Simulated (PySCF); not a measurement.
**RbF (SMILES [F][Rb]): TPSS/def2-TZVP (core potential)**

Aim: the vertical ionisation energy of RbF at TPSS/def2-TZVP (core potential), from 2 runs. Input form: a Python script.

Program for the calculation: PySCF 2.14.0.

5 further runs of the same task are left out: 5 set aside as unsound or not needed.

## Step 1: The system as given

RbF has 2 atoms, charge 0, and is taken as a singlet. SMILES: `[F][Rb]`. Geometry: a GFN2-xTB relaxation, a rough one for these elements and not checked as a minimum.

Bond lengths: F1–Rb2 2.198 Å.

## Step 2: The energy at TPSS/def2-TZVP (core potential)

Input file input.py:

```python
from pyscf import gto, dft

mol = gto.M(
    atom='''
F      0.000000     0.000000     0.000000
Rb     0.000000     0.000000     4.152843
''',
    max_memory=1860,
    verbose=3,
    ecp={'Rb': 'def2-svp'},
    unit='bohr',
    basis='def2-tzvp',
    spin=0,
)

mf = dft.RKS(mol)
mf.xc = 'tpss'
mf.conv_tol = 1e-10
mf.grids.level = 5
mf.kernel()
if not mf.converged:
    mf = mf.newton().run(mf.mo_coeff, mf.mo_occ)

etot = mf.e_tot
print('E = %.10f Eh' % etot)
```

Run with:

```console
$ OMP_NUM_THREADS=1 python input.py
```

Standard output:

```text
converged SCF energy = -124.029275861421
E = -124.0292758614 Eh
```

Run time: 8.7 s. Hardware: 1 thread of Arm Neoverse V1, shared host; peak memory 0.34 GiB.

## Step 3: The doublet cation

Input file calc.py:

```python
from pyscf import gto, dft

mol = gto.M(
    atom=[
    ('F', (0.000000, 0.000000, 0.000000)),
    ('Rb', (0.000000, 0.000000, 2.197590)),
],
    charge=1,
    spin=1,
    max_memory=1860,
    verbose=4,
    ecp={'Rb': 'def2-svp'},
    basis='def2-tzvp',
)

mf = dft.UKS(mol, xc='tpss')
mf.conv_tol = 1e-10
mf.grids.level = 5
mf.kernel()
if not mf.converged:
    mf = mf.newton().run(mf.mo_coeff, mf.mo_occ)

etot = mf.e_tot
print('E(%s) = %.9f' % ('TPSS', etot))
```

Run with:

```console
$ OMP_NUM_THREADS=1 python calc.py
```

Standard output:

```text
PySCF version 2.14.0

[INPUT] num. atoms = 2
[INPUT] num. electrons = 17
[INPUT] charge = 1
[INPUT] spin (= nelec alpha-beta = 2S) = 1
[INPUT] symmetry False subgroup None
[INPUT] Mole.unit = angstrom
[INPUT] Symbol           X                Y                Z      unit          X                Y                Z       unit  Magmom
[INPUT]  1 F      0.000000000000   0.000000000000   0.000000000000 AA    0.000000000000   0.000000000000   0.000000000000 Bohr   0.0
[INPUT]  2 Rb     0.000000000000   0.000000000000   2.197590000000 AA    0.000000000000   0.000000000000   4.152843234083 Bohr   0.0

nuclear repulsion = 19.5047092881384
number of shells = 24
number of NR pGTOs = 89
number of NR cGTOs = 64
basis = def2-tzvp
ecp = {'Rb': 'def2-svp'}

******** <class 'pyscf.dft.uks.UKS'> ********
method = UKS
initial guess = minao
damping factor = 0
level_shift factor = 0
DIIS = <class 'pyscf.scf.diis.CDIIS'>
diis_start_cycle = 1
diis_space = 8
diis_damp = 0
SCF conv_tol = 1e-10
SCF conv_tol_grad = None
SCF max_cycles = 50
direct_scf = True
direct_scf_tol = 1e-13
number electrons alpha = 9  beta = 8
XC library pyscf.dft.libxc version 7.0.0
    S. Lehtola, C. Steigemann, M. J.T. Oliveira, and M. A.L. Marques.,  SoftwareX 7, 1–5 (2018)
XC functionals = tpss
    J. Tao, J. P. Perdew, V. N. Staroverov, and G. E. Scuseria.,  Phys. Rev. Lett. 91, 146401 (2003)
    J. Tao, J. P. Perdew, V. N. Staroverov, and G. E. Scuseria.,  Phys. Rev. Lett. 91, 146401 (2003)
radial grids:
    Treutler-Ahlrichs [JCP 102, 346 (1995); DOI:10.1063/1.469408] (M4) radial grids

becke partition: Becke, JCP 88, 2547 (1988); DOI:10.1063/1.454033
pruning grids: <function nwchem_prune>
grids dens level: 5
symmetrized grids: False
atomic radii adjust function: <function treutler_atomic_radii_adjust>
small_rho_cutoff = 0
Set gradient conv threshold to 1e-05
tot grids = 91208
init E= -121.221026577347
[... the frontier-level lines of each cycle are left out ...]


cycle= 1 E= -123.659574972559  delta_E= -2.44  |g|= 0.217  |ddm|= 1.65
cycle= 2 E= -123.676190003759  delta_E= -0.0166  |g|= 0.104  |ddm|=  0.5
cycle= 3 E= -123.682297898843  delta_E= -0.00611  |g|= 0.0338  |ddm|= 0.178
cycle= 4 E= -123.68261177744  delta_E= -0.000314  |g|= 0.0197  |ddm|= 0.0265
cycle= 5 E= -123.682719887818  delta_E= -0.000108  |g|= 0.00133  |ddm|= 0.00881
cycle= 6 E= -123.682720433827  delta_E= -5.46e-07  |g|= 0.000384  |ddm|= 0.00144
cycle= 7 E= -123.682720488816  delta_E= -5.5e-08  |g|= 6.09e-05  |ddm|= 0.000313
cycle= 8 E= -123.682720490504  delta_E= -1.69e-09  |g|= 1.28e-05  |ddm|= 5.43e-05
cycle= 9 E= -123.682720490611  delta_E= -1.07e-10  |g|= 1.91e-06  |ddm|= 1.33e-05
cycle= 10 E= -123.682720490612  delta_E= -1.14e-12  |g|= 6.72e-08  |ddm|= 1.32e-06
Extra cycle  E= -123.682720490613  delta_E= -5.12e-13  |g|= 8.79e-08  |ddm|= 8.04e-08
converged SCF energy = -123.682720490613  <S^2> = 0.75162904  2S+1 = 2.0016284
E(TPSS) = -123.682720491
```

Wall time 14 s (1 thread of Arm Neoverse V1, shared host); peak memory 0.35 GiB.

## Step 4: Outcome

At TPSS/def2-TZVP (core potential):

| quantity | value |
| --- | --- |
| singlet RbF: total energy | -124.02928 Eh |
| singlet RbF: dipole moment | 7.90 D |
| singlet RbF: HOMO energy | -4.53 eV |
| singlet RbF: LUMO energy | -1.38 eV |
| singlet RbF: HOMO–LUMO gap | 3.15 eV |
| doublet cation: total energy | -123.68272 Eh |
| doublet cation: HOMO energy (highest over α and β) | -16.40 eV |
| doublet cation: LUMO energy (lowest over α and β) | -14.52 eV |
| doublet cation: ⟨S²⟩ | 0.752 |
| vertical ionisation energy (to the doublet cation) | 9.430 eV |

What this shows: The vertical ionisation energy comes to 9.43 eV (910 kJ/mol). −ε(HOMO) before ionisation, 4.53 eV, is 4.90 eV below this ionisation energy.
